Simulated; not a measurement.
# LaN3F: one candidate of a structure search, part 2 of 3

Where does this trial cell of LaN3F go when cell and atoms are let free?

DFT PBE, scalar-relativistic, plane waves, PAW. Earlier steps stand in the parts before.

### Step 3. Rough relaxation on the coarse mesh

Input file input.yaml:

```yaml
crystal:
  lattice:
    - [3.7910872, 0.0, 0.0]
    - [0.0, 3.7910872, 0.0]
    - [0.0, 0.0, 4.53157696]
  atoms:
    - { symbol: La, position: [0.5, 0.5, 0.36288199] }
    - { symbol: "N", position: [0.0, 0.5, 0.68936598] }
    - { symbol: "N", position: [0.0, 0.0, 0.188664] }
    - { symbol: "N", position: [0.5, 0.0, 0.68936598] }
    - { symbol: F, position: [0.0, 0.0, 0.80600101] }
basis:
  ecutwfc: 420
kpoints:
  mp_grid: { grid: [4, 4, 4] }
hamiltonian:
  xc: pbe
scf:
  occupations: { method: gaussian, width: 0.1 }
  lower_state_search: "off"
output:
  forces: true
  stress: true
  eigenvalues: true
relax:
  adjacent_minimum: "off"
  f_tol: 0.04
  max_steps: 70
  cell: { stress_tol: 0.4 }
```

Run with:

```bash
$ dft run input.yaml --threads 1 --pin off --max-ram 2560MiB --backend cpu --events-out ev --progress --plain --runs-dir out
```

The program printed:

```text
Warning: RAYON_NUM_THREADS=1 ignored (pool sized by the plan → 1); use --threads N
Engine: dft, x86_64-unknown-linux-gnu
Pseudopotentials: kind: paw
Pseudopotential: La, paw, valence charge 11, recommended cutoff 420 eV (normal), La.paw
Pseudopotential: N, paw, valence charge 5, recommended cutoff 420 eV (normal), N.paw
Pseudopotential: F, paw, valence charge 7, recommended cutoff 420 eV (normal), F.paw
Functional definition: PBE
  parameter kappa = 0.804
  parameter beta = 0.06672455060314922
  exchange = pbe_x(kappa = kappa, mu = beta*pi^2/3)
  correlation = pbe_c(beta = beta)
Crystal: 5 atoms, lattice volume = 65.129 Å³
Basis set: ecut = 420 eV, 1263 PW (Γ), exchange–correlation on 54×54×64 points (8 copies of the dense FFT grid, shifted against one another)
Bands: 22, of which v1, the nominal top of the filled ones, is band 17 counted from 1 (16 counted from 0)
Symmetry: 8 space group operations
Space group: P4mm (ITA 99), of the structure as read, at distance tolerance 4.0e-5 Å
k-points: 18 of 64 (time reversal used)
Non-local potential: La, projectors of the file, l = 0: 3, l = 1: 2, l = 2: 2, l = 3: 3
Non-local potential: N, projectors of the file, l = 0: 2, l = 1: 2, l = 2: 1
Non-local potential: F, projectors of the file, l = 0: 2, l = 1: 2, l = 2: 1
PAW form: soft (Blöchl's): semilocal exchange-correlation on the pseudo side does not see the compensation charge
PAW one-centre angular grid: La, 590 points (default); XC on 64 Gauss nodes
PAW one-centre angular grid: N, 110 points (default); XC on 64 Gauss nodes
PAW one-centre angular grid: F, 110 points (default); XC on 64 Gauss nodes
Initial density: superposition of atomic densities (neutral atoms: chi_scale 0, normalization atom), corrected by the library's trained network
Initial wavefunctions: pseudopotential atomic-orbital guess
Functional: x = pbe(κ = 0.804, μ = 0.2195149727645171), c = pbe(β = 0.06672455060314922)
SCF iter   1: F=—  HF=-8200.547022 eV  |F-HF|=—  |Δ(HF+E_count)|=         —  Δρ=1.10e-2  dr2=5.63e-2  ethr=1.77e-3  ⟨swp⟩=4.1  Hψ=1652  notcnv=0
preconditioner: auto → Kerker (q_TF=auto, 2.436 Å⁻¹)  [metal: Δε(μ)=0.082 eV  Ē_g=10.819 eV  σ=0.100 eV  W_gap=0.43  n_scr=18 (ndim 8)  ℏωp=25.6 eV  f_vac=0.000  D(μ)=4.94/eV (n_scr^D=56)]
SCF iter   2: F=—  HF=-8200.542360 eV  |F-HF|=—  |Δ(HF+E_count)|=   4.66e-3  Δρ=4.85e-3  dr2=1.17e-2  ethr=1.71e-4  ⟨swp⟩=1.1  Hψ=541  notcnv=0
SCF iter   3: F=—  HF=-8200.542476 eV  |F-HF|=—  |Δ(HF+E_count)|=   1.16e-4  Δρ=7.57e-4  dr2=3.26e-4  ethr=3.56e-5  ⟨swp⟩=2.2  Hψ=528  notcnv=0
SCF iter   4: F=—  HF=-8200.542656 eV  |F-HF|=—  |Δ(HF+E_count)|=   1.79e-4  Δρ=1.77e-4  dr2=3.72e-5  ethr=9.87e-7  ⟨swp⟩=2.2  Hψ=683  notcnv=0
SCF iter   5: F=—  HF=-8200.542550 eV  |F-HF|=—  |Δ(HF+E_count)|=   1.06e-4  Δρ=8.44e-5  dr2=7.09e-6  ethr=1.13e-7  ⟨swp⟩=2.8  Hψ=688  notcnv=0
SCF iter   6: F=—  HF=-8200.542550 eV  |F-HF|=—  |Δ(HF+E_count)|=   9.08e-8  Δρ=2.55e-5  dr2=6.17e-7  ethr=2.15e-8  ⟨swp⟩=2.8  Hψ=662  notcnv=0
SCF iter   7: F=-8200.542550 eV  HF=-8200.542550 eV  |F-HF|=1.72e-8  |Δ(HF+E_count)|=   7.55e-8  Δρ=8.53e-6  dr2=5.81e-8  ethr=3.03e-10  ⟨swp⟩=7.3  Hψ=1801  notcnv=0
SCF 1 converged in 7 iterations: F = -8200.542550 eV  dr2 = 5.81e-8
relax step   1: F+E_penalty+E_count = -8200.54254975 eV  Δ(F+E_penalty+E_count) = +0.000e0 eV  max|allowed force component| = 2.922e0 eV/Å  Δτ_max = 0.0000 Å  P = +7.200 GPa  Ω = 65.129 Å³  (7 SCF iters, dr2 threshold 1.00e-7 eV, accepted)
[... from here on, the SCF cycles and remarks between the steps are left out ...]
relax step   2: F+E_penalty+E_count = -8201.14929174 eV  Δ(F+E_penalty+E_count) = -6.067e-1 eV  max|allowed force component| = 1.426e0 eV/Å  Δτ_max = 0.1948 Å  P = -0.813 GPa  Ω = 66.150 Å³  energy of the carried Pulay correction = -3.747e-3 eV  (8 SCF iters, dr2 threshold 5.00e-7 eV, accepted)
relax step   3: F+E_penalty+E_count = -8201.51690366 eV  Δ(F+E_penalty+E_count) = -3.676e-1 eV  max|allowed force component| = 5.867e-1 eV/Å  Δτ_max = 0.1948 Å  P = -0.576 GPa  Ω = 63.302 Å³  energy of the carried Pulay correction = +6.862e-3 eV  (8 SCF iters, dr2 threshold 5.00e-7 eV, accepted)
relax step   4: F+E_penalty+E_count = -8201.76146937 eV  Δ(F+E_penalty+E_count) = -2.446e-1 eV  max|allowed force component| = 6.173e-1 eV/Å  Δτ_max = 0.1543 Å  P = +0.989 GPa  Ω = 60.638 Å³  energy of the carried Pulay correction = +1.722e-2 eV  (8 SCF iters, dr2 threshold 5.00e-7 eV, accepted)
relax step   5: F+E_penalty+E_count = -8202.14523318 eV  Δ(F+E_penalty+E_count) = -3.838e-1 eV  max|allowed force component| = 1.152e0 eV/Å  Δτ_max = 0.1952 Å  P = +1.438 GPa  Ω = 59.601 Å³  energy of the carried Pulay correction = +2.137e-2 eV  (8 SCF iters, dr2 threshold 5.00e-7 eV, accepted)
relax step   6: F+E_penalty+E_count = -8202.92399760 eV  Δ(F+E_penalty+E_count) = -7.788e-1 eV  max|allowed force component| = 1.917e0 eV/Å  Δτ_max = 0.1950 Å  P = +0.858 GPa  Ω = 59.628 Å³  energy of the carried Pulay correction = +2.126e-2 eV  (8 SCF iters, dr2 threshold 5.00e-7 eV, accepted)
relax step   7: F+E_penalty+E_count = -8203.83490759 eV  Δ(F+E_penalty+E_count) = -9.109e-1 eV  max|allowed force component| = 2.047e0 eV/Å  Δτ_max = 0.1973 Å  P = -1.042 GPa  Ω = 59.925 Å³  energy of the carried Pulay correction = +2.007e-2 eV  (8 SCF iters, dr2 threshold 5.00e-7 eV, accepted)
relax step   8: F+E_penalty+E_count = -8204.60619547 eV  Δ(F+E_penalty+E_count) = -7.713e-1 eV  max|allowed force component| = 1.245e0 eV/Å  Δτ_max = 0.1950 Å  P = -1.562 GPa  Ω = 59.521 Å³  energy of the carried Pulay correction = +2.170e-2 eV  (8 SCF iters, dr2 threshold 5.00e-7 eV, accepted)
relax step   9: F+E_penalty+E_count = -8205.20896729 eV  Δ(F+E_penalty+E_count) = -6.028e-1 eV  max|allowed force component| = 1.401e0 eV/Å  Δτ_max = 0.1953 Å  P = -0.167 GPa  Ω = 58.597 Å³  energy of the carried Pulay correction = +2.546e-2 eV  (8 SCF iters, dr2 threshold 5.00e-7 eV, accepted)
relax step  10: F+E_penalty+E_count = -8205.57727346 eV  Δ(F+E_penalty+E_count) = -3.683e-1 eV  max|allowed force component| = 1.137e0 eV/Å  Δτ_max = 0.1057 Å  P = +0.948 GPa  Ω = 56.911 Å³  energy of the carried Pulay correction = +3.248e-2 eV  (8 SCF iters, dr2 threshold 5.00e-7 eV, accepted)
relax step  11: F+E_penalty+E_count = -8206.02270722 eV  Δ(F+E_penalty+E_count) = -4.454e-1 eV  max|allowed force component| = 9.568e-1 eV/Å  Δτ_max = 0.1979 Å  P = +3.250 GPa  Ω = 54.787 Å³  energy of the carried Pulay correction = +4.160e-2 eV  (8 SCF iters, dr2 threshold 5.00e-7 eV, accepted)
relax step  12: F+E_penalty+E_count = -8206.11213933 eV  Δ(F+E_penalty+E_count) = -8.943e-2 eV  max|allowed force component| = 1.034e-1 eV/Å  Δτ_max = 0.1238 Å  P = -1.044 GPa  Ω = 56.318 Å³  energy of the carried Pulay correction = +3.499e-2 eV  (8 SCF iters, dr2 threshold 5.00e-7 eV, accepted)
relax step  13: F+E_penalty+E_count = -8206.12334362 eV  Δ(F+E_penalty+E_count) = -1.120e-2 eV  max|allowed force component| = 1.032e-1 eV/Å  Δτ_max = 0.0214 Å  P = -0.192 GPa  Ω = 55.927 Å³  energy of the carried Pulay correction = +3.666e-2 eV  (7 SCF iters, dr2 threshold 5.00e-7 eV, accepted)
relax step  14: F+E_penalty+E_count = -8206.13193487 eV  Δ(F+E_penalty+E_count) = -8.591e-3 eV  max|allowed force component| = 1.952e-1 eV/Å  Δτ_max = 0.0197 Å  P = +0.802 GPa  Ω = 55.684 Å³  energy of the carried Pulay correction = +3.770e-2 eV  (6 SCF iters, dr2 threshold 5.00e-7 eV, accepted)
relax step  15: F+E_penalty+E_count = -8206.15630393 eV  Δ(F+E_penalty+E_count) = -2.437e-2 eV  max|allowed force component| = 3.430e-1 eV/Å  Δτ_max = 0.0436 Å  P = +0.704 GPa  Ω = 56.103 Å³  energy of the carried Pulay correction = +3.591e-2 eV  (6 SCF iters, dr2 threshold 5.00e-7 eV, accepted)
relax step  16: F+E_penalty+E_count = -8206.19259755 eV  Δ(F+E_penalty+E_count) = -3.629e-2 eV  max|allowed force component| = 4.112e-1 eV/Å  Δτ_max = 0.0512 Å  P = +3.000 GPa  Ω = 56.112 Å³  energy of the carried Pulay correction = +3.587e-2 eV  (7 SCF iters, dr2 threshold 5.00e-7 eV, accepted)
relax step  17: F+E_penalty+E_count = -8206.19017607 eV  Δ(F+E_penalty+E_count) = +2.421e-3 eV  max|allowed force component| = 1.331e0 eV/Å  Δτ_max = 0.1515 Å  P = +7.525 GPa  Ω = 57.518 Å³  energy of the carried Pulay correction = +2.993e-2 eV  (7 SCF iters, dr2 threshold 5.00e-7 eV, accepted)
relax step  18: F+E_penalty+E_count = -8206.31658021 eV  Δ(F+E_penalty+E_count) = -1.264e-1 eV  max|allowed force component| = 8.894e-2 eV/Å  Δτ_max = 0.0869 Å  P = +2.908 GPa  Ω = 58.989 Å³  energy of the carried Pulay correction = +2.386e-2 eV  (8 SCF iters, dr2 threshold 5.00e-7 eV, accepted)
relax step  19: F+E_penalty+E_count = -8206.34782282 eV  Δ(F+E_penalty+E_count) = -3.124e-2 eV  max|allowed force component| = 1.053e-1 eV/Å  Δτ_max = 0.0840 Å  P = +0.482 GPa  Ω = 61.693 Å³  energy of the carried Pulay correction = +1.307e-2 eV  (8 SCF iters, dr2 threshold 5.00e-7 eV, accepted)
relax step  20: F+E_penalty+E_count = -8206.34604541 eV  Δ(F+E_penalty+E_count) = +1.777e-3 eV  max|allowed force component| = 1.865e-1 eV/Å  Δτ_max = 0.0315 Å  P = +0.945 GPa  Ω = 62.102 Å³  energy of the carried Pulay correction = +1.147e-2 eV  (7 SCF iters, dr2 threshold 5.00e-7 eV, rejected (line search))
relax step  21: F+E_penalty+E_count = -8206.34816611 eV  Δ(F+E_penalty+E_count) = -3.433e-4 eV  max|allowed force component| = 3.539e-2 eV/Å  Δτ_max = 0.0151 Å  P = +0.153 GPa  Ω = 62.150 Å³  energy of the carried Pulay correction = +1.129e-2 eV  (9 SCF iters, accepted)
relax step  22: F+E_penalty+E_count = -8206.39606641 eV  Δ(F+E_penalty+E_count) = -4.790e-2 eV  max|allowed force component| = 4.103e-2 eV/Å  Δτ_max = 0.0000 Å  P = +0.992 GPa  Ω = 62.150 Å³  stress off target by 2.90e0 GPa  SCF on the basis re-selected at this cell (its energy is not comparable with the rows above)  (7 SCF iters)
relax step  23: F+E_penalty+E_count = -8206.40814821 eV  Δ(F+E_penalty+E_count) = -1.208e-2 eV  max|allowed force component| = 1.483e-1 eV/Å  Δτ_max = 0.0263 Å  P = +0.489 GPa  Ω = 63.472 Å³  energy of the carried Pulay correction = -5.613e-3 eV  (8 SCF iters, dr2 threshold 5.00e-7 eV, accepted)
relax step  24: F+E_penalty+E_count = -8206.41257624 eV  Δ(F+E_penalty+E_count) = -4.428e-3 eV  max|allowed force component| = 1.073e-1 eV/Å  Δτ_max = 0.0344 Å  P = +0.025 GPa  Ω = 64.729 Å³  energy of the carried Pulay correction = -1.097e-2 eV  (7 SCF iters, dr2 threshold 5.00e-7 eV, accepted)
relax step  25: F+E_penalty+E_count = -8206.41031891 eV  Δ(F+E_penalty+E_count) = +2.257e-3 eV  max|allowed force component| = 1.730e-1 eV/Å  Δτ_max = 0.0207 Å  P = -0.326 GPa  Ω = 64.987 Å³  energy of the carried Pulay correction = -1.206e-2 eV  (6 SCF iters, dr2 threshold 5.00e-7 eV, rejected (line search))
relax step  26: F+E_penalty+E_count = -8206.41332669 eV  Δ(F+E_penalty+E_count) = -7.504e-4 eV  max|allowed force component| = 1.728e-2 eV/Å  Δτ_max = 0.0077 Å  P = +0.105 GPa  Ω = 64.767 Å³  energy of the carried Pulay correction = -1.120e-2 eV  (8 SCF iters, accepted)
relax step  27: F+E_penalty+E_count = -8206.43226602 eV  Δ(F+E_penalty+E_count) = -1.894e-2 eV  max|allowed force component| = 1.854e-2 eV/Å  Δτ_max = 0.0000 Å  P = +0.542 GPa  Ω = 64.767 Å³  stress off target by 1.10e0 GPa  SCF on the basis re-selected at this cell (its energy is not comparable with the rows above)  (7 SCF iters)
relax step  28: F+E_penalty+E_count = -8206.43220664 eV  Δ(F+E_penalty+E_count) = +5.938e-5 eV  max|allowed force component| = 5.418e-2 eV/Å  Δτ_max = 0.0171 Å  P = +0.306 GPa  Ω = 65.648 Å³  energy of the carried Pulay correction = -3.654e-3 eV  (7 SCF iters, dr2 threshold 5.00e-7 eV, accepted)
relax step  29: F+E_penalty+E_count = -8206.43042253 eV  Δ(F+E_penalty+E_count) = +1.784e-3 eV  max|allowed force component| = 2.007e-2 eV/Å  Δτ_max = 0.0157 Å  P = -0.005 GPa  Ω = 66.359 Å³  energy of the carried Pulay correction = -6.905e-3 eV  (6 SCF iters, dr2 threshold 5.00e-7 eV, accepted)
relax step  30: F+E_penalty+E_count = -8206.43811521 eV  Δ(F+E_penalty+E_count) = -7.693e-3 eV  max|allowed force component| = 2.067e-2 eV/Å  Δτ_max = 0.0000 Å  P = +0.055 GPa  Ω = 66.359 Å³  stress off target by 3.46e-1 GPa  SCF on the basis re-selected at this cell (its energy is not comparable with the rows above)  (6 SCF iters)
basis re-selected at this cell: Δ(F+E_penalty+E_count) = -7.693e-3 eV, ΔP = +0.060 GPa vs the last step (what re-selecting the basis moved, of the pressure what is left beyond the Pulay correction that the steps carried, after the strain that the cell walked since its last selection, with what the two solves' SCF thresholds leave and, on support functions, any second-order correction that the steps lacked; it is no measure of the basis error at this ecutwfc). The dense FFT grid was sized anew with the basis: this SCF ran on 24×24×40 points, the steps before it on 24×24×36, so part of this shift can come from that change (see relax.cell in the input reference). This SCF's stress stands 3.46e-1 GPa from its target on what of the cell is left free (relax.cell.stress_tol is 4.00e-1 GPa) and its largest allowed force component is 2.07e-2 eV/Å (relax.f_tol is 4.00e-2 eV/Å): within both
SCF converged after 6 iterations
Free energy (F): -8206.438115 eV
Harris-Foulkes:  -8206.438115 eV  (|F-HF|=1.74e-9)
Internal energy: -8206.408988 eV  (E = F + TS)
E sigma→0 (E₀):  -8206.423552 eV
Entropy (-TS):   -0.029127 eV (-5.825 meV/atom)
Fermi energy:    9.247283 eV
--- Per-component energies (eV) ---
  E_band       = -59.384188
  E_kinetic    = 771.185651
  E_local      = -1606.412009  (includes V_loc(G=0)·N_el)
  E_nonlocal   = 310.301363
  E_hartree    = 561.105855
  E_xc         = -395.878610
  E_vxc        = -474.211015  (∫ρ·V_xc dr)
  E_paw        = -5994.843328  (= ΣΔE_a)
  E_vpaw       = -182.461706  (= ΣTr[D̂ρ^β])
  E_aug_tail   = 0.002313  (compensation charges beyond the density's cutoff)
  E_ewald      = -1851.870221
  E_smearing   = -0.029127  (= −TS)
  E_closure    = 0.000000  (closes the sum)
  Σ components = -8206.438115   (vs F -8206.438115, Δ=0.00e0)
--- Forces (eV/Å), atoms counted from 1 ---
  atom   1  La     0.00000000    -0.00000000    -0.01807160
  atom   2  N      0.00000000    -0.00000000     0.00226432
  atom   3  N      0.00000000     0.00000000     0.02067733
  atom   4  N     -0.00000000     0.00000000     0.00226432
  atom   5  F      0.00000000    -0.00000000    -0.00711732
  max |Σ_I F_I| component: 1.71e-5 eV/Å
--- Stress (GPa, compression-positive) ---
       -0.090537      -0.000000       0.000000
       -0.000000      -0.090537      -0.000000
        0.000000      -0.000000       0.346214
  P = ⅓ Tr σ = 0.0550 GPa (0.550 kbar)
--- Band table (eV; the first three rows and the last of 18) ---
  k-point 0: bands = ["-23.1768", "-15.2328", "-9.8092", "-6.4352", "-6.4352", "-6.2109", "-2.7041", "1.4824", "1.6408", "1.6408", "2.7542", "3.3100", "3.3100", "5.5407", "7.1074", "8.6260", "8.6260", "10.3132", "10.5328", "11.9234", "11.9961", "11.9961"]
  k-point 1: bands = ["-23.1762", "-15.2335", "-9.8413", "-6.4335", "-6.4335", "-6.1532", "-2.7021", "1.4593", "1.6227", "1.6227", "3.0035", "3.3211", "3.3211", "5.0923", "7.0357", "8.6135", "8.6135", "10.3914", "10.6481", "11.9322", "12.0048", "12.0048"]
  k-point 2: bands = ["-23.1756", "-15.2341", "-9.8725", "-6.4318", "-6.4318", "-6.0965", "-2.7001", "1.4514", "1.6049", "1.6049", "3.3320", "3.3320", "3.3414", "4.5659", "6.9685", "8.6008", "8.6008", "10.4318", "10.7583", "11.9464", "12.0136", "12.0136"]
  k-point 17: bands = ["-22.7852", "-15.3376", "-8.1344", "-8.1344", "-6.6459", "-6.6357", "-4.6250", "-4.6250", "3.3771", "3.3771", "3.4458", "5.2681", "6.2481", "6.7836", "6.7836", "9.8032", "10.3529", "11.3424", "11.3424", "11.6826", "11.6826", "11.8554"]
--- Relaxed structure (27 steps of the walk, 25 accepted, 3 SCFs on fresh bases) ---
  F+E_penalty+E_count = -8206.43811521 eV   max|allowed force component| = 2.067e-2 eV/Å   (the final SCF, on the basis selected at the relaxed cell)
  cell:  # Å, volume = 66.3587 Å³
    - [3.4903921129323114, 1.996202715673427e-33, 5.534925711639956e-32]
    - [1.270310819064908e-33, 3.4903921129323114, 0.0]
    - [6.61602872922027e-32, 0.0, 5.446898465143492]
  atoms:
    - { symbol: La, position: [0.5, 0.5, 0.16971405024612657] }
    - { symbol: N, position: [-7.20238558125227e-33, 0.5, 0.49288717297276363] }
    - { symbol: N, position: [5.956478288850842e-34, 2.1084395886461046e-81, 0.5416899948871209] }
    - { symbol: N, position: [0.5, 4.276423536147514e-50, 0.49288717297276363] }
    - { symbol: F, position: [7.530055389039802e-33, 4.2168791772922093e-81, 1.039100568921225] }
```

Run time: 2 min. Hardware: 1 thread of Intel Xeon at 2.70GHz, shared host; peak memory 0.39 GiB.

Relaxation path:

```
step  energy from step 1 (eV/cell)  largest force component (eV/Å)  pressure (GPa)  volume (Å³)
   1                        0.0000                          2.9217            7.20        65.13
   2                       -0.6067                          1.4261           -0.81        66.15
   3                       -0.9744                          0.5867           -0.58        63.30
   4                       -1.2189                          0.6173            0.99        60.64
   5                       -1.6027                          1.1519            1.44        59.60
   6                       -2.3814                          1.9170            0.86        59.63
   7                       -3.2924                          2.0466           -1.04        59.92
   8                       -4.0636                          1.2451           -1.56        59.52
   9                       -4.6664                          1.4013           -0.17        58.60
  10                       -5.0347                          1.1366            0.95        56.91
  11                       -5.4802                          0.9568            3.25        54.79
  12                       -5.5696                          0.1034           -1.04        56.32
  13                       -5.5808                          0.1032           -0.19        55.93
  14                       -5.5894                          0.1952            0.80        55.68
  15                       -5.6138                          0.3430            0.70        56.10
  16                       -5.6500                          0.4112            3.00        56.11
  17                       -5.6476                          1.3308            7.53        57.52
  18                       -5.7740                          0.0889            2.91        58.99
  19                       -5.8053                          0.1053            0.48        61.69
  20                       -5.8035                          0.1865            0.94        62.10
  21                       -5.8056                          0.0354            0.15        62.15
  22                       -5.8535                          0.0410            0.99        62.15
  23                       -5.8656                          0.1483            0.49        63.47
  24                       -5.8700                          0.1073            0.02        64.73
  25                       -5.8678                          0.1730           -0.33        64.99
  26                       -5.8708                          0.0173            0.10        64.77
  27                       -5.8897                          0.0185            0.54        64.77
  28                       -5.8897                          0.0542            0.31        65.65
  29                       -5.8879                          0.0201            0.00        66.36
  30                       -5.8956                          0.0207            0.06        66.36
```

Step 1 is the start. Steps 22, 27, 30 each repeat the geometry before them on a plane-wave basis chosen anew, so the energy can jump there without any move. Steps 20, 25 were tried and not accepted. The walk judges its steps with a correction for the finite basis (Pulay term) that this column leaves out, so accepted steps can climb here and lower ones be refused.

|  | before | after | change |
| --- | --- | --- | --- |
| a (Å) | 3.791 | 3.490 | -7.9 % |
| b (Å) | 3.791 | 3.490 | -7.9 % |
| c (Å) | 4.532 | 5.447 | +20.2 % |
| volume (Å³/atom) | 13.03 | 13.27 | +1.9 % |
| shortest distance (Å) | 1.734 | 1.765 | +1.8 % |
| space group (0.01 Å) | P4mm | P4mm | same |

The run keeps the 8 symmetry operations of the start, so it could not have lowered the symmetry.

[end of part 2 of 3]
